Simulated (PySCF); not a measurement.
# SbCl₃: a look at the electrons, part 2 of 4

For SbCl₃, the scripts below compute its lowest excited states, measure its response to a uniform field, see where an electron leaves and enters, localise its valence orbitals and analyse its density (charges, bond critical points, surface potential).

PySCF 2.14.0; Gaussian basis, gas phase. The steps go on from the part before.

## Step 4: Response to an electric field (wB97X/def2-svpd)

input.py reads:

```python
import numpy as np
from pyscf import gto, scf, dft
from pyscf.scf import atom_ks, atom_hf
from scipy.linalg import block_diag

def solve(mol, dm0=None, hcore=None):
    mf = (dft.UKS if mol.spin else dft.RKS)(mol, xc='wb97x')
    mf.grids.level = 3
    mf = mf.density_fit(auxbasis='def2-universal-jkfit')
    mf.conv_tol, mf.max_cycle = 1e-8, 80
    if hcore is not None:
        mf.get_hcore = lambda *args: hcore
    mf.kernel(dm0)
    if not mf.converged:
        mf = mf.newton().run(mf.mo_coeff, mf.mo_occ, max_cycle=30)
    assert mf.converged, 'SCF not converged'
    return mf

mol = gto.M(atom='''
Cl     1.91484     0.58874     0.62162
Sb     0.00133     0.00212    -0.61927
Cl    -1.47200     1.35908     0.61985
Cl    -0.44685    -1.95418     0.61635
''', basis='def2-svpd', ecp={'Sb': 'def2-svpd'}, charge=0, spin=0, verbose=4)
field = np.array([0.0, 0.004, 0.0])  # atomic units
mol.set_common_orig(mol.atom_charges() @ mol.atom_coords() / mol.atom_charges().sum())
mf = solve(mol)
out = dict(dm0=mf.make_rdm1(), d0=mf.dip_moment(unit='AU'), e0=mf.e_tot)
for name, sign in (('p', 1), ('m', -1)):
    h = mf.get_hcore() + sign * np.einsum('x,xij->ij', field, mol.intor('int1e_r'))
    mi = solve(mol, mf.make_rdm1(), h)
    out.update({'dm' + name: mi.make_rdm1(), 'd' + name: mi.dip_moment(unit='AU'), 'e' + name: mi.e_tot})
# spherically averaged free atoms, for the promolecule
atom_ks.AtomSphAverageRKS.init_guess_by_vsap = lambda self, mol=None: self.init_guess_by_minao(mol)  # core potentials
atm = atom_ks.get_atm_nrks(mol, xc='wb97x')
pro = block_diag(*[(atm[a[0]][2] * atm[a[0]][3]) @ atm[a[0]][2].T for a in mol._atom])
np.savez('result.npz', pro=pro, **out)
```

On the command line:

```
> OMP_NUM_THREADS=1 python input.py
```

The log of the run:

```text
[ENV] PYSCF_TMPDIR <dir>
[ENV] PYSCF_MAX_MEMORY 1650
[INPUT] verbose = 4
[INPUT] num. atoms = 4
[INPUT] num. electrons = 74
[INPUT] charge = 0
[INPUT] spin (= nelec alpha-beta = 2S) = 0
[INPUT] symmetry False subgroup None
[INPUT] Mole.unit = angstrom
[INPUT] Symbol           X                Y                Z      unit          X                Y                Z       unit  Magmom
[INPUT]  1 Cl     1.914840000000   0.588740000000   0.621620000000 AA    3.618523172362   1.112557358576   1.174691553552 Bohr   0.0
[INPUT]  2 Sb     0.001330000000   0.002120000000  -0.619270000000 AA    0.002513335746   0.004006219384  -1.170250697159 Bohr   0.0
[INPUT]  3 Cl    -1.472000000000   1.359080000000   0.619850000000 AA   -2.781676855360   2.568288981374   1.171346738312 Bohr   0.0
[INPUT]  4 Cl    -0.446850000000  -1.954180000000   0.616350000000 AA   -0.844424118762  -3.692864998103   1.164732696876 Bohr   0.0

nuclear repulsion = 395.694062379959
number of shells = 45
number of NR pGTOs = 202
number of NR cGTOs = 113
basis = def2-svpd
ecp = {'Sb': 'def2-svpd'}

******** <class 'pyscf.df.df_jk.DFRKS'> ********
method = DFRKS
initial guess = minao
damping factor = 0
level_shift factor = 0
DIIS = <class 'pyscf.scf.diis.CDIIS'>
diis_start_cycle = 1
diis_space = 8
diis_damp = 0
SCF conv_tol = 1e-08
SCF conv_tol_grad = None
SCF max_cycles = 80
direct_scf = False
XC library pyscf.dft.libxc version 7.0.0
    S. Lehtola, C. Steigemann, M. J.T. Oliveira, and M. A.L. Marques.,  SoftwareX 7, 1–5 (2018)
XC functionals = wb97x
    J.-D. Chai and M. Head-Gordon.,  J. Chem. Phys. 128, 084106 (2008)
radial grids:
    Treutler-Ahlrichs [JCP 102, 346 (1995); DOI:10.1063/1.469408] (M4) radial grids

becke partition: Becke, JCP 88, 2547 (1988); DOI:10.1063/1.454033
pruning grids: <function nwchem_prune at 0x76ec83063600>
grids dens level: 3
symmetrized grids: False
atomic radii adjust function: <function treutler_atomic_radii_adjust at 0x76ec83063ba0>
small_rho_cutoff = 0
Set gradient conv threshold to 0.0001
Initial guess from minao.
tot grids = 78600
******** <class 'pyscf.df.df.DF'> ********
auxbasis = def2-universal-jkfit
******** <class 'pyscf.df.df.DF'> ********
auxbasis = auxmol.basis = def2-universal-jkfit
init E= -1594.95029479281
  HOMO = -0.74781014813217  LUMO = -0.617188926894252  gap/eV = 3.55438
cycle= 1 E= -1619.393163949  delta_E= -24.4  |g|= 2.35  |ddm|= 10.4
  HOMO = -0.10102842386835  LUMO = 0.0742485366493533  gap/eV = 4.76953
cycle= 2 E= -1619.90789993772  delta_E= -0.515  |g|= 1.75  |ddm|= 6.35
  HOMO = -0.372972910901111  LUMO = -0.0159888950101611  gap/eV = 9.71403
cycle= 3 E= -1620.58684009825  delta_E= -0.679  |g|= 0.133  |ddm|= 2.17
  HOMO = -0.402180904679846  LUMO = -0.0146104192950418  gap/eV = 10.54633
cycle= 4 E= -1620.59203138789  delta_E= -0.00519  |g|= 0.0489  |ddm|= 0.274
  HOMO = -0.403399576787459  LUMO = -0.0157145354038403  gap/eV = 10.54945
cycle= 5 E= -1620.59275580184  delta_E= -0.000724  |g|= 0.00702  |ddm|= 0.0892
  HOMO = -0.403185119849037  LUMO = -0.0144288735718198  gap/eV = 10.57860
cycle= 6 E= -1620.59279626003  delta_E= -4.05e-05  |g|= 0.00192  |ddm|= 0.0305
  HOMO = -0.403220937912757  LUMO = -0.0144728681606311  gap/eV = 10.57837
cycle= 7 E= -1620.59279848176  delta_E= -2.22e-06  |g|= 0.000599  |ddm|= 0.0058
  HOMO = -0.403345521931115  LUMO = -0.0145469543840003  gap/eV = 10.57975
cycle= 8 E= -1620.5927987091  delta_E= -2.27e-07  |g|= 0.000146  |ddm|= 0.00157
  HOMO = -0.403345186572331  LUMO = -0.0145291148709636  gap/eV = 10.58022
cycle= 9 E= -1620.5927987357  delta_E= -2.66e-08  |g|= 4.1e-05  |ddm|= 0.000581
  HOMO = -0.403343413465781  LUMO = -0.0145242268915632  gap/eV = 10.58031
cycle= 10 E= -1620.59279873736  delta_E= -1.66e-09  |g|= 1.47e-05  |ddm|= 0.000131
  HOMO = -0.403345167561601  LUMO = -0.0145264829765226  gap/eV = 10.58030
Extra cycle  E= -1620.59279873752  delta_E= -1.58e-10  |g|= 7.83e-06  |ddm|= 3.92e-05
converged SCF energy = -1620.59279873752
Dipole moment(X, Y, Z, A.U.):  0.00448,  0.00780, -1.25957

******** <class 'pyscf.df.df_jk.DFRKS'> ********
method = DFRKS
initial guess = minao
damping factor = 0
level_shift factor = 0
DIIS = <class 'pyscf.scf.diis.CDIIS'>
diis_start_cycle = 1
diis_space = 8
diis_damp = 0
SCF conv_tol = 1e-08
SCF conv_tol_grad = None
SCF max_cycles = 80
direct_scf = False
XC library pyscf.dft.libxc version 7.0.0
    S. Lehtola, C. Steigemann, M. J.T. Oliveira, and M. A.L. Marques.,  SoftwareX 7, 1–5 (2018)
XC functionals = wb97x
    J.-D. Chai and M. Head-Gordon.,  J. Chem. Phys. 128, 084106 (2008)
radial grids:
    Treutler-Ahlrichs [JCP 102, 346 (1995); DOI:10.1063/1.469408] (M4) radial grids

becke partition: Becke, JCP 88, 2547 (1988); DOI:10.1063/1.454033
pruning grids: <function nwchem_prune at 0x76ec83063600>
grids dens level: 3
symmetrized grids: False
atomic radii adjust function: <function treutler_atomic_radii_adjust at 0x76ec83063ba0>
small_rho_cutoff = 0
Overwritten attributes  get_hcore  of <class 'pyscf.df.df_jk.DFRKS'>
Set gradient conv threshold to 0.0001
tot grids = 78600
******** <class 'pyscf.df.df.DF'> ********
auxbasis = def2-universal-jkfit
******** <class 'pyscf.df.df.DF'> ********
auxbasis = auxmol.basis = def2-universal-jkfit
init E= -1620.59282994283
  HOMO = -0.402631910184993  LUMO = -0.0150547039536271  gap/eV = 10.54651
cycle= 1 E= -1620.5934167446  delta_E= -0.000587  |g|= 0.0183  |ddm|= 0.077
  HOMO = -0.40334801393905  LUMO = -0.0148835273578024  gap/eV = 10.57066
cycle= 2 E= -1620.59348856227  delta_E= -7.18e-05  |g|= 0.0117  |ddm|= 0.0414
  HOMO = -0.403239487455028  LUMO = -0.0150143830940287  gap/eV = 10.56414
cycle= 3 E= -1620.593527823  delta_E= -3.93e-05  |g|= 0.00137  |ddm|= 0.0156
  HOMO = -0.403261319143932  LUMO = -0.0149569647171365  gap/eV = 10.56630
cycle= 4 E= -1620.59352901109  delta_E= -1.19e-06  |g|= 0.000472  |ddm|= 0.00384
  HOMO = -0.403274881734663  LUMO = -0.014988941071405  gap/eV = 10.56580
cycle= 5 E= -1620.59352918674  delta_E= -1.76e-07  |g|= 9.39e-05  |ddm|= 0.00192
  HOMO = -0.403272428624799  LUMO = -0.0149805889687867  gap/eV = 10.56596
cycle= 6 E= -1620.59352919272  delta_E= -5.98e-09  |g|= 4.01e-05  |ddm|= 0.000253
  HOMO = -0.40327452705809  LUMO = -0.0149869914075782  gap/eV = 10.56584
Extra cycle  E= -1620.59352919351  delta_E= -7.96e-10  |g|= 2.77e-05  |ddm|= 0.000109
converged SCF energy = -1620.59352919351
Dipole moment(X, Y, Z, A.U.):  0.00424,  0.35737, -1.25904

******** <class 'pyscf.df.df_jk.DFRKS'> ********
method = DFRKS
initial guess = minao
damping factor = 0
level_shift factor = 0
DIIS = <class 'pyscf.scf.diis.CDIIS'>
diis_start_cycle = 1
diis_space = 8
diis_damp = 0
SCF conv_tol = 1e-08
SCF conv_tol_grad = None
SCF max_cycles = 80
direct_scf = False
XC library pyscf.dft.libxc version 7.0.0
    S. Lehtola, C. Steigemann, M. J.T. Oliveira, and M. A.L. Marques.,  SoftwareX 7, 1–5 (2018)
XC functionals = wb97x
    J.-D. Chai and M. Head-Gordon.,  J. Chem. Phys. 128, 084106 (2008)
radial grids:
    Treutler-Ahlrichs [JCP 102, 346 (1995); DOI:10.1063/1.469408] (M4) radial grids

becke partition: Becke, JCP 88, 2547 (1988); DOI:10.1063/1.454033
pruning grids: <function nwchem_prune at 0x76ec83063600>
grids dens level: 3
symmetrized grids: False
atomic radii adjust function: <function treutler_atomic_radii_adjust at 0x76ec83063ba0>
small_rho_cutoff = 0
Set gradient conv threshold to 0.0001
tot grids = 78600
******** <class 'pyscf.df.df.DF'> ********
auxbasis = def2-universal-jkfit
******** <class 'pyscf.df.df.DF'> ********
auxbasis = auxmol.basis = def2-universal-jkfit
init E= -1620.59276753222
  HOMO = -0.402408036306967  LUMO = -0.0148719366216785  gap/eV = 10.54539
cycle= 1 E= -1620.59335400695  delta_E= -0.000586  |g|= 0.0185  |ddm|= 0.0774
  HOMO = -0.403340367374271  LUMO = -0.0146210765735806  gap/eV = 10.57759
cycle= 2 E= -1620.59342588237  delta_E= -7.19e-05  |g|= 0.0118  |ddm|= 0.0418
  HOMO = -0.403207630114482  LUMO = -0.0146720263647928  gap/eV = 10.57259
cycle= 3 E= -1620.59346622919  delta_E= -4.03e-05  |g|= 0.00138  |ddm|= 0.0158
  HOMO = -0.403233995087782  LUMO = -0.0146533338498305  gap/eV = 10.57382
cycle= 4 E= -1620.59346740076  delta_E= -1.17e-06  |g|= 0.000474  |ddm|= 0.00385
  HOMO = -0.403248315925368  LUMO = -0.0146720762266163  gap/eV = 10.57370
cycle= 5 E= -1620.59346757397  delta_E= -1.73e-07  |g|= 9.64e-05  |ddm|= 0.00192
  HOMO = -0.403245810027942  LUMO = -0.0146633621952023  gap/eV = 10.57387
cycle= 6 E= -1620.59346757995  delta_E= -5.98e-09  |g|= 4.07e-05  |ddm|= 0.000248
  HOMO = -0.403247928852701  LUMO = -0.0146695082411318  gap/eV = 10.57376
Extra cycle  E= -1620.59346758076  delta_E= -8.05e-10  |g|= 2.81e-05  |ddm|= 0.00011
converged SCF energy = -1620.59346758076
Dipole moment(X, Y, Z, A.U.):  0.00422, -0.34238, -1.25894
Spherically averaged atomic KS for {'Cl', 'Sb'}

******** <class 'pyscf.scf.atom_ks.AtomSphAverageRKS'> ********
method = AtomSphAverageRKS
initial guess = vsap
damping factor = 0
level_shift factor = 0
diis_start_cycle = 1
diis_space = 12
SCF conv_tol = 1e-09
SCF conv_tol_grad = None
SCF max_cycles = 50
direct_scf = True
direct_scf_tol = 1e-13
XC library pyscf.dft.libxc version 7.0.0
    S. Lehtola, C. Steigemann, M. J.T. Oliveira, and M. A.L. Marques.,  SoftwareX 7, 1–5 (2018)
XC functionals = wb97x
    J.-D. Chai and M. Head-Gordon.,  J. Chem. Phys. 128, 084106 (2008)
radial grids:
    Treutler-Ahlrichs [JCP 102, 346 (1995); DOI:10.1063/1.469408] (M4) radial grids

becke partition: Becke, JCP 88, 2547 (1988); DOI:10.1063/1.454033
pruning grids: <function nwchem_prune at 0x76ec83063600>
grids dens level: 3
symmetrized grids: False
atomic radii adjust function: <function treutler_atomic_radii_adjust at 0x76ec83063ba0>
User specified grid scheme (100, 434)
small_rho_cutoff = 0
Set gradient conv threshold to 3.16228e-05
tot grids = 23744
init E= -64.1392716810353
cycle= 1 E= -64.1719134795933  delta_E= -0.0326  |g|=    0  |ddm|= 0.138
cycle= 2 E= -64.1719371003363  delta_E= -2.36e-05  |g|=    0  |ddm|= 0.0113
cycle= 3 E= -64.1719390840013  delta_E= -1.98e-06  |g|=    0  |ddm|= 0.00642
cycle= 4 E= -64.1719393685104  delta_E= -2.85e-07  |g|=    0  |ddm|= 0.00183
cycle= 5 E= -64.1719394163282  delta_E= -4.78e-08  |g|=    0  |ddm|= 0.000975
cycle= 6 E= -64.1719394248537  delta_E= -8.53e-09  |g|=    0  |ddm|= 0.000362
cycle= 7 E= -64.1719394266517  delta_E= -1.8e-09  |g|=    0  |ddm|= 9.09e-05
cycle= 8 E= -64.1719394267327  delta_E= -8.1e-11  |g|=    0  |ddm|= 1.62e-05
Extra cycle  E= -64.1719394267478  delta_E= -1.51e-11  |g|=    0  |ddm|= 1.75e-05
Atomic HF for atom  Cl  converged. SCF energy = -64.1719394267478

******** <class 'pyscf.scf.atom_ks.AtomSphAverageRKS'> ********
method = AtomSphAverageRKS
initial guess = vsap
damping factor = 0
level_shift factor = 0
diis_start_cycle = 1
diis_space = 12
SCF conv_tol = 1e-09
SCF conv_tol_grad = None
SCF max_cycles = 50
direct_scf = True
direct_scf_tol = 1e-13
XC library pyscf.dft.libxc version 7.0.0
    S. Lehtola, C. Steigemann, M. J.T. Oliveira, and M. A.L. Marques.,  SoftwareX 7, 1–5 (2018)
XC functionals = wb97x
    J.-D. Chai and M. Head-Gordon.,  J. Chem. Phys. 128, 084106 (2008)
radial grids:
    Treutler-Ahlrichs [JCP 102, 346 (1995); DOI:10.1063/1.469408] (M4) radial grids

becke partition: Becke, JCP 88, 2547 (1988); DOI:10.1063/1.454033
pruning grids: <function nwchem_prune at 0x76ec83063600>
grids dens level: 3
symmetrized grids: False
atomic radii adjust function: <function treutler_atomic_radii_adjust at 0x76ec83063ba0>
User specified grid scheme (100, 434)
small_rho_cutoff = 0
Set gradient conv threshold to 3.16228e-05
tot grids = 22968
init E= 180.888935103962
cycle= 1 E= 156.228983894811  delta_E= -24.7  |g|=    0  |ddm|= 9.51
cycle= 2 E= 155.746192238648  delta_E= -0.483  |g|=    0  |ddm|=  4.8
cycle= 3 E= 155.674558968519  delta_E= -0.0716  |g|=    0  |ddm|= 1.45
cycle= 4 E= 155.662690927333  delta_E= -0.0119  |g|=    0  |ddm|= 0.667
cycle= 5 E= 155.660713399879  delta_E= -0.00198  |g|=    0  |ddm|= 0.266
cycle= 6 E= 155.6603774821  delta_E= -0.000336  |g|=    0  |ddm|= 0.11
cycle= 7 E= 155.660320699927  delta_E= -5.68e-05  |g|=    0  |ddm|= 0.0455
cycle= 8 E= 155.660311073969  delta_E= -9.63e-06  |g|=    0  |ddm|= 0.0187
cycle= 9 E= 155.660309443827  delta_E= -1.63e-06  |g|=    0  |ddm|= 0.0077
cycle= 10 E= 155.660309167637  delta_E= -2.76e-07  |g|=    0  |ddm|= 0.00317
cycle= 11 E= 155.660309120852  delta_E= -4.68e-08  |g|=    0  |ddm|= 0.0013
cycle= 12 E= 155.660309112926  delta_E= -7.93e-09  |g|=    0  |ddm|= 0.000537
cycle= 13 E= 155.660309111583  delta_E= -1.34e-09  |g|=    0  |ddm|= 0.000221
cycle= 14 E= 155.660309111323  delta_E= -2.6e-10  |g|=    0  |ddm|= 4.96e-05
Extra cycle  E= 155.660309111311  delta_E= -1.19e-11  |g|=    0  |ddm|= 2.08e-05
Atomic HF for atom  Sb  converged. SCF energy = 155.660309111311
```

It took 19 s on 1 thread of Intel Xeon Platinum 8488C (Sapphire Rapids), shared host; peak memory 0.6 GiB.

## Step 5: Analysis of result.npz

Change of the density in a field of 0.21 V/Å.

The induced dipole is 0.89 D (along the field); α along this axis, from the fields in both directions, is 87 bohr³ (13.0 Å³).

Electrons gather most on Cl4 (Hirshfeld charge changes by −0.027 e) and leave Cl3 most (+0.019 e); 0.069 electrons are displaced in all.

(Part 2 of 4 ends here.)
